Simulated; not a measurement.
# C₆H₁₅FO₃Zr: one molecule under many settings, part 2 of 2

Gaussian basis; the settings change from run to run. The steps go on from the part before.

### 7 revPBE0/def2-TZVP

Options: atoms shaken by 0.15 Å, a point charge of -1.00 e beside it.

File in.yaml:

```yaml
crystal:
  periodic: [false, false, false]
  atoms:
    - {symbol: C, position_ang: [-0.469999, -3.348040, 0.859111]}
    - {symbol: C, position_ang: [-1.394651, -2.268447, 1.627679]}
    - {symbol: O, position_ang: [-0.954539, -1.057024, 2.078871]}
    - {symbol: Zr, position_ang: [-0.250355, 1.004976, 1.540145]}
    - {symbol: F, position_ang: [-0.402391, 1.689154, 3.304986]}
    - {symbol: O, position_ang: [-1.301436, 1.795008, 0.346318]}
    - {symbol: C, position_ang: [-1.960334, 2.340012, -0.949187]}
    - {symbol: C, position_ang: [-1.604353, 1.547520, -2.024046]}
    - {symbol: O, position_ang: [1.617624, 0.661622, 1.199903]}
    - {symbol: C, position_ang: [2.495668, 0.479429, 0.351114]}
    - {symbol: C, position_ang: [3.126045, 0.673351, -0.999258]}
    - {symbol: H, position_ang: [-0.384442, -4.414311, 0.871417]}
    - {symbol: H, position_ang: [-0.209175, -2.567202, 0.023547]}
    - {symbol: H, position_ang: [0.582313, -2.963362, 1.215832]}
    - {symbol: H, position_ang: [-1.971046, -2.492884, 1.201959]}
    - {symbol: H, position_ang: [-1.455900, -2.573721, 2.841073]}
    - {symbol: H, position_ang: [-3.026752, 2.008623, -0.816780]}
    - {symbol: H, position_ang: [-2.082026, 3.152723, -0.799610]}
    - {symbol: H, position_ang: [-2.249342, 1.978396, -2.931880]}
    - {symbol: H, position_ang: [-1.838037, 0.529194, -2.301676]}
    - {symbol: H, position_ang: [-0.507376, 1.623468, -2.256993]}
    - {symbol: H, position_ang: [3.520746, 1.156080, 0.881392]}
    - {symbol: H, position_ang: [2.877236, -0.654770, 0.670990]}
    - {symbol: H, position_ang: [1.916953, 0.511959, -1.416608]}
    - {symbol: H, position_ang: [2.146020, 2.056167, -1.259093]}
    - {symbol: H, position_ang: [3.433481, 0.705942, -1.756783]}
basis:
  gaussian: {orbitals: def2-TZVP, point_charges: [{charge: -1.00, position_ang: [8.006, -0.525, 0.889]}]}
hamiltonian: {xc: {name: revPBE0}}
```

Command:

```bash
$ dft run in.yaml --threads 11 --pin off --events-out ev --progress --plain --max-ram 174080MiB --backend cuda --devices 0, --max-vram 75GiB
```

The program printed:

```text
Functional definition: revPBE0
  name "revPBE0"
  cite "Zhang & Yang, Phys. Rev. Lett. 80, 890 (1998) doi:10.1103/PhysRevLett.80.890"
  cite "Adamo & Barone, J. Chem. Phys. 110, 6158 (1999) doi:10.1063/1.478522"
  cite "Perdew, Burke & Ernzerhof, Phys. Rev. Lett. 77, 3865 (1996) doi:10.1103/PhysRevLett.77.3865"
  parameter a = 0.25
  parameter kappa = 1.245
  parameter beta = 0.06672455060314922
  exchange = (1 - a)*pbe_x(kappa = kappa, mu = beta*pi^2/3) + a*exact_x
  correlation = pbe_c(beta = beta)
2748 factors; their error is unknown
mean field evaluation 1: about -16560.4922 eV, gradient 1.2e2 eV
mean field evaluation 2: about -16441.3457 eV, gradient 2.7e2 eV
mean field evaluation 4: about -16588.0139 eV, gradient 2.4e1 eV
mean field evaluation 8: about -16589.0250 eV, gradient 2.4e-1 eV
mean field evaluation 16: about -16589.0441 eV, gradient 5.6e-3 eV
mean field -16589.04410239 eV, -609.6361263049 hartree, gradient 2.6e-5 eV, S^2 0.000000; 0 other end points of the search recorded, 0 dependent functions left out
reference -16589.04418603 eV, -609.6361293787 hartree; 48, 48 occupied and 392, 392 virtual orbitals, 2748 factors
Total energy: -16589.04418603 eV, -609.6361293787 hartree
```

Wall time 2.6 s (1 × H100 with 11 threads of AMD EPYC 7R13, shared host).

### 8 PBE0-DH/def2-mTZVPP

This run has a point charge of -1.00 e beside it.

File in.yaml:

```yaml
crystal:
  periodic: [false, false, false]
  atoms:
    - {symbol: C, position_ang: [-0.232932, -3.112053, 0.936698]}
    - {symbol: C, position_ang: [-1.336061, -2.368509, 1.658823]}
    - {symbol: O, position_ang: [-1.060894, -1.006050, 1.751929]}
    - {symbol: Zr, position_ang: [-0.348161, 0.764558, 1.543471]}
    - {symbol: F, position_ang: [-0.466408, 1.716883, 3.220387]}
    - {symbol: O, position_ang: [-1.338488, 1.701461, 0.192588]}
    - {symbol: C, position_ang: [-1.989652, 2.167487, -0.947533]}
    - {symbol: C, position_ang: [-1.560912, 1.408169, -2.184398]}
    - {symbol: O, position_ang: [1.488126, 0.628450, 1.007538]}
    - {symbol: C, position_ang: [2.714459, 0.478334, 0.363926]}
    - {symbol: C, position_ang: [2.603518, 0.756085, -1.119446]}
    - {symbol: H, position_ang: [-0.461760, -4.179325, 0.880187]}
    - {symbol: H, position_ang: [-0.114770, -2.732482, -0.081397]}
    - {symbol: H, position_ang: [0.718193, -2.990996, 1.460498]}
    - {symbol: H, position_ang: [-2.289930, -2.506503, 1.133690]}
    - {symbol: H, position_ang: [-1.464032, -2.774336, 2.670044]}
    - {symbol: H, position_ang: [-3.073366, 2.072525, -0.804392]}
    - {symbol: H, position_ang: [-1.773734, 3.236409, -1.068616]}
    - {symbol: H, position_ang: [-2.079852, 1.788621, -3.067936]}
    - {symbol: H, position_ang: [-1.792935, 0.345145, -2.082157]}
    - {symbol: H, position_ang: [-0.485523, 1.512426, -2.346174]}
    - {symbol: H, position_ang: [3.441148, 1.160856, 0.821693]}
    - {symbol: H, position_ang: [3.082498, -0.542441, 0.529121]}
    - {symbol: H, position_ang: [1.900045, 0.064177, -1.589175]}
    - {symbol: H, position_ang: [2.251841, 1.775656, -1.293826]}
    - {symbol: H, position_ang: [3.575483, 0.639557, -1.605545]}
basis:
  gaussian: {orbitals: def2-mTZVPP, point_charges: [{charge: -1.00, position_ang: [7.524, -0.122, -0.779]}]}
hamiltonian: {xc: {name: PBE0-DH}}
```

Same command.

The program printed:

```text
Functional definition: PBE0-DH
  name "PBE0-DH"
  cite "Brémond & Adamo, J. Chem. Phys. 135, 024106 (2011) doi:10.1063/1.3604569"
  cite "Perdew, Burke & Ernzerhof, Phys. Rev. Lett. 77, 3865 (1996) doi:10.1103/PhysRevLett.77.3865"
  parameter a = 1/2
  parameter c = 1/8
  exchange = (1 - a)*pbe_x + a*exact_x
  correlation = (1 - c)*pbe_c + c*(mp2_os + mp2_ss)
3022 factors; integrals over basis functions are off by at most 1.3e-3 eV
mean field evaluation 1: about -16573.5378 eV, gradient 9.6e1 eV
mean field evaluation 2: about -16573.5991 eV, gradient 9.6e1 eV
mean field evaluation 4: about -16589.8561 eV, gradient 1.8e1 eV
mean field evaluation 8: about -16590.5233 eV, gradient 5.1e-1 eV
mean field evaluation 16: about -16590.5265 eV, gradient 2.6e-4 eV
mean field -16590.52651247 eV, -609.6906038706 hartree, gradient 4.0e-6 eV, S^2 0.000000; 0 other end points of the search recorded, 0 dependent functions left out
10 core orbitals not correlated: weight in the atoms' cores, before any rotation towards them, 1.000 or more for the frozen orbitals, at most 0.000 for the correlated occupied ones
reference -16590.52655266 eV, -609.6906053475 hartree; 38, 38 occupied and 270, 270 virtual orbitals, 3022 factors
second order -67.94803703 eV of doubles, -0.00000000 eV of singles
Total energy: -16599.02005729 eV, -610.0027358854 hartree
```

Run time: 2.5 s. Hardware: 1 × H100 with 11 threads of AMD EPYC 7R13, shared host; peak host memory 1.6 GiB.

### 9 wB97M-V/def2-mTZVPP

This run has multiplicity 3, a grid of angular degree 47, high accuracy.

Changes to in.yaml since step 8:

```diff
@@ -30,3 +30,5 @@
 basis:
-  gaussian: {orbitals: def2-mTZVPP, point_charges: [{charge: -1.00, position_ang: [7.524, -0.122, -0.779]}]}
-hamiltonian: {xc: {name: PBE0-DH}}
+  gaussian: {orbitals: def2-mTZVPP, final_grid: {core_spheres: 20, valence_spheres: 16, degree: 47}}
+magnetization: {spin_polarized: true, initial_magnetization: 2}
+hamiltonian: {xc: {name: wB97M-V}}
+accuracy: high
```

Same command.

The program printed:

```text
Functional definition: wB97M-V
  name "wB97M-V"
  cite "Mardirossian & Head-Gordon, J. Chem. Phys. 144, 214110 (2016) doi:10.1063/1.4952647"
  cite "Becke, J. Chem. Phys. 107, 8554 (1997) doi:10.1063/1.475007"
  cite "Vydrov & Van Voorhis, J. Chem. Phys. 133, 244103 (2010) doi:10.1063/1.3521275"
  # Of w^i u^j: cxij and so on, Table III.
  parameter omega = 0.3/bohr
  parameter cx = 0.15
  parameter cx01 = 1.007
  parameter cx10 = 0.259
  parameter css00 = 0.443
  parameter css04 = -1.437
  parameter css10 = -4.535
  parameter css20 = -3.390
  parameter css43 = 4.278
  parameter cos00 = 1.000
  parameter cos10 = 1.358
  parameter cos20 = 2.924
  parameter cos21 = -8.812
  parameter cos60 = -1.390
  parameter cos61 = 9.142
  parameter b = 6.0
  parameter c = 0.01
  gx(w, u) = 1 - cx + cx01*u + cx10*w
  gss(w, u) = css00 + css04*u^4 + css10*w + css20*w^2 + css43*w^4*u^3
  gos(w, u) = cos00 + cos10*w + (cos20 + cos21*u)*w^2 + (cos60 + cos61*u)*w^6
  exchange = spin_sum(e_x_unif_sr(omega)*gx(b97_w, b97_u_x)) + cx*exact_x_sr(omega) + exact_x_lr(omega)
  correlation = spin_sum(e_c_pw_mod_same_spin*gss(b97_w, b97_u_same))
      + integral(e_c_pw_mod_opposite_spin*gos(b97_w_opposite, b97_u_opposite)) + vv10(b, c)
7167 factors; integrals over basis functions are off by at most 2.5e-7 eV
971 factors; integrals over basis functions are off by at most 2.3e-9 eV
mean field evaluation 1: about -16584.8856 eV, gradient 6.6e1 eV
mean field evaluation 2: about -16576.4159 eV, gradient 8.9e1 eV
mean field evaluation 4: about -16601.5540 eV, gradient 5.6e0 eV
mean field evaluation 8: about -16602.1219 eV, gradient 1.1e0 eV
mean field evaluation 16: about -16602.3027 eV, gradient 5.6e-1 eV
mean field evaluation 32: about -16602.5890 eV, gradient 6.9e-8 eV
mean field evaluation 64: about -16602.4578 eV, gradient 4.9e-1 eV
mean field -16602.58895691 eV, -610.1338905276 hartree, gradient 2.1e-8 eV, S^2 2.008359; 6 other end points of the search recorded, 0 dependent functions left out
reference -16602.58896544 eV, -610.1338908410 hartree; 49, 47 occupied and 269, 271 virtual orbitals, 7167 factors
Total energy: -16602.58896544 eV, -610.1338908410 hartree
```

It took 18 s on 1 × H100 with 11 threads of AMD EPYC 7R13, shared host; peak host memory 2 GiB.

⟨S²⟩ 2.008.

### 10 wB97M-V/ANO-RCC-VTZP

Options: atoms shaken by 0.08 Å, the search for lower states set to full.

File in.yaml:

```yaml
crystal:
  periodic: [false, false, false]
  atoms:
    - {symbol: C, position_ang: [-0.139048, -3.013308, 0.831671]}
    - {symbol: C, position_ang: [-1.383884, -2.480112, 1.679376]}
    - {symbol: O, position_ang: [-0.937309, -0.948727, 1.865961]}
    - {symbol: Zr, position_ang: [-0.315325, 0.743618, 1.489824]}
    - {symbol: F, position_ang: [-0.403899, 1.697253, 3.295237]}
    - {symbol: O, position_ang: [-1.244063, 1.682891, 0.262860]}
    - {symbol: C, position_ang: [-2.049003, 2.128787, -0.964688]}
    - {symbol: C, position_ang: [-1.497425, 1.380552, -2.163234]}
    - {symbol: O, position_ang: [1.511252, 0.680974, 0.976249]}
    - {symbol: C, position_ang: [2.545839, 0.362607, 0.313560]}
    - {symbol: C, position_ang: [2.603151, 0.762898, -1.075240]}
    - {symbol: H, position_ang: [-0.510141, -4.194641, 0.902336]}
    - {symbol: H, position_ang: [-0.120121, -2.609151, -0.176136]}
    - {symbol: H, position_ang: [0.841984, -3.002530, 1.366511]}
    - {symbol: H, position_ang: [-2.325704, -2.596430, 1.083122]}
    - {symbol: H, position_ang: [-1.358884, -2.799356, 2.602459]}
    - {symbol: H, position_ang: [-3.115799, 2.054958, -0.943560]}
    - {symbol: H, position_ang: [-1.790453, 3.105577, -1.097929]}
    - {symbol: H, position_ang: [-1.909634, 1.847327, -3.130071]}
    - {symbol: H, position_ang: [-1.886584, 0.341975, -2.076202]}
    - {symbol: H, position_ang: [-0.420927, 1.617460, -2.402862]}
    - {symbol: H, position_ang: [3.554580, 1.201575, 0.909182]}
    - {symbol: H, position_ang: [3.013092, -0.500034, 0.551044]}
    - {symbol: H, position_ang: [1.868529, 0.055995, -1.503476]}
    - {symbol: H, position_ang: [2.219805, 1.724986, -1.295078]}
    - {symbol: H, position_ang: [3.651349, 0.629198, -1.638844]}
basis:
  gaussian: {orbitals: ANO-RCC-VTZP}
hamiltonian: {xc: {name: wB97M-V}}
scf: {lower_state_search: full}
output: {forces: true}
```

The command is unchanged.

The program printed:

```text
Functional definition: wB97M-V
  name "wB97M-V"
  cite "Mardirossian & Head-Gordon, J. Chem. Phys. 144, 214110 (2016) doi:10.1063/1.4952647"
  cite "Becke, J. Chem. Phys. 107, 8554 (1997) doi:10.1063/1.475007"
  cite "Vydrov & Van Voorhis, J. Chem. Phys. 133, 244103 (2010) doi:10.1063/1.3521275"
  # Of w^i u^j: cxij and so on, Table III.
  parameter omega = 0.3/bohr
  parameter cx = 0.15
  parameter cx01 = 1.007
  parameter cx10 = 0.259
  parameter css00 = 0.443
  parameter css04 = -1.437
  parameter css10 = -4.535
  parameter css20 = -3.390
  parameter css43 = 4.278
  parameter cos00 = 1.000
  parameter cos10 = 1.358
  parameter cos20 = 2.924
  parameter cos21 = -8.812
  parameter cos60 = -1.390
  parameter cos61 = 9.142
  parameter b = 6.0
  parameter c = 0.01
  gx(w, u) = 1 - cx + cx01*u + cx10*w
  gss(w, u) = css00 + css04*u^4 + css10*w + css20*w^2 + css43*w^4*u^3
  gos(w, u) = cos00 + cos10*w + (cos20 + cos21*u)*w^2 + (cos60 + cos61*u)*w^6
  exchange = spin_sum(e_x_unif_sr(omega)*gx(b97_w, b97_u_x)) + cx*exact_x_sr(omega) + exact_x_lr(omega)
  correlation = spin_sum(e_c_pw_mod_same_spin*gss(b97_w, b97_u_same))
      + integral(e_c_pw_mod_opposite_spin*gos(b97_w_opposite, b97_u_opposite)) + vv10(b, c)
3675 factors; their error is unknown
992 factors; integrals over basis functions are off by at most 8.3e-6 eV
mean field evaluation 1: about -113227.6856 eV, gradient 9.9e1 eV
mean field evaluation 2: about -113219.3136 eV, gradient 1.3e2 eV
mean field evaluation 4: about -113245.6910 eV, gradient 4.3e0 eV
mean field evaluation 8: about -113245.7429 eV, gradient 5.8e-1 eV
mean field evaluation 16: about -113245.7548 eV, gradient 1.1e-3 eV
mean field evaluation 32: about -113245.6931 eV, gradient 4.2e0 eV
mean field evaluation 64: about -113245.7548 eV, gradient 4.8e-2 eV
mean field evaluation 96: about -113245.7548 eV, gradient 4.1e-5 eV
mean field -113245.75475952 eV, -4161.7047266830 hartree, gradient 3.1e-5 eV, S^2 0.000000; 3 other end points of the search recorded, 0 dependent functions left out
the calculation of the forces begins
reference -113245.75491185 eV, -4161.7047322810 hartree; 62, 62 occupied and 516, 516 virtual orbitals, 3675 factors
Total energy: -113245.75491185 eV, -4161.7047322810 hartree
Relativity: scalar
Atom 0 at    -0.139048    -3.013308     0.831671 Å, force    -2.625269    -3.615896     2.332376 eV/Å
Atom 1 at    -1.383884    -2.480112     1.679376 Å, force     3.447355     4.873525    -6.045634 eV/Å
Atom 2 at    -0.937309    -0.948727     1.865961 Å, force    -2.580613    -4.737509    -0.375150 eV/Å
Atom 3 at    -0.315325     0.743618     1.489824 Å, force     1.223471     1.268211     5.114098 eV/Å
Atom 4 at    -0.403899     1.697253     3.295237 Å, force     0.060577    -0.613814    -1.450977 eV/Å
Atom 5 at    -1.244063     1.682891     0.262860 Å, force    -4.340036     2.349560    -4.862833 eV/Å
Atom 6 at    -2.049003     2.128787    -0.964688 Å, force     2.674732    -2.200282     0.765261 eV/Å
Atom 7 at    -1.497425     1.380552    -2.163234 Å, force    -0.606000     0.797416    -1.791415 eV/Å
Atom 8 at     1.511252     0.680974     0.976249 Å, force    -3.422105     0.100251     1.314179 eV/Å
Atom 9 at     2.545839     0.362607     0.313560 Å, force     7.294020     5.530839     1.427423 eV/Å
Atom 10 at     2.603151     0.762898    -1.075240 Å, force     1.124163    -1.962043    -3.314711 eV/Å
Atom 11 at    -0.510141    -4.194641     0.902336 Å, force     1.455214     2.533765    -1.068870 eV/Å
Atom 12 at    -0.120121    -2.609151    -0.176136 Å, force     0.015848    -0.231794     0.086830 eV/Å
Atom 13 at     0.841984    -3.002530     1.366511 Å, force    -1.016970     0.427527    -0.437639 eV/Å
Atom 14 at    -2.325704    -2.596430     1.083122 Å, force     0.838592     0.486451     0.915407 eV/Å
Atom 15 at    -1.358884    -2.799356     2.602459 Å, force    -0.350126    -1.930375     4.564152 eV/Å
Atom 16 at    -3.115799     2.054958    -0.943560 Å, force    -0.517085    -0.510436     0.964347 eV/Å
Atom 17 at    -1.790453     3.105577    -1.097929 Å, force     0.495428     2.823621     0.075001 eV/Å
Atom 18 at    -1.909634     1.847327    -3.130071 Å, force    -0.204987    -0.767081     1.396738 eV/Å
Atom 19 at    -1.886584     0.341975    -2.076202 Å, force     1.140389     0.422296    -0.520715 eV/Å
Atom 20 at    -0.420927     1.617460    -2.402862 Å, force    -0.804008    -1.107090     1.072903 eV/Å
Atom 21 at     3.554580     1.201575     0.909182 Å, force    -1.954247    -2.033746    -1.443683 eV/Å
Atom 22 at     3.013092    -0.500034     0.551044 Å, force     0.939849    -3.337377     0.461002 eV/Å
Atom 23 at     1.868529     0.055995    -1.503476 Å, force     0.258999     0.185341    -0.872943 eV/Å
Atom 24 at     2.219805     1.724986    -1.295078 Å, force    -0.166799     1.106143     0.153954 eV/Å
Atom 25 at     3.651349     0.629198    -1.638844 Å, force    -2.380390     0.142499     1.540900 eV/Å
Dipole moment:    -0.529012    -0.692222    -1.113420 e Å
```

It took 21 s on 1 × H100 with 11 threads of AMD EPYC 7R13, shared host; peak host memory 2.8 GiB.

Largest force 9.264 eV/Å, dipole 6.79 D.

### 11 All runs side by side

```tsv
level	charge	multiplicity	geometry	functions	energy (eV)	time
PBEsol/def2-mTZVPP	0	1	shaken	318	-16527.523	2 s
HF/cc-pVTZ-DK	0	3	shaken, point charge	587	-113110.966	64 s
B97/def2-TZVPP	0	3	relaxed	576	-16607.622	55 s
SVWN5/def2-TZVP	0	1	relaxed	440	-16494.831	2.7 s
wB97M-V/def2-mTZVPP	0	3	scaled	318	-16597.007	80 s
revPBE0/def2-TZVP	0	1	shaken, point charge	440	-16589.044	2.6 s
PBE0-DH/def2-mTZVPP	0	1	relaxed, point charge	318	-16599.020	2.5 s
wB97M-V/def2-mTZVPP	0	3	relaxed	318	-16602.589	18 s
wB97M-V/ANO-RCC-VTZP	0	1	shaken	578	-113245.755	21 s
```

### 12 What came out

What follows sums up all 2 parts.

| quantity | value |
| --- | --- |
| runs | 9 |
| quickest | PBEsol/def2-mTZVPP, 2 s |
| slowest | wB97M-V/def2-mTZVPP, 80 s |

What this shows: Run time spans a factor of 40, from PBEsol/def2-mTZVPP to wB97M-V/def2-mTZVPP. The jobs differ in tasks and options as well as level.
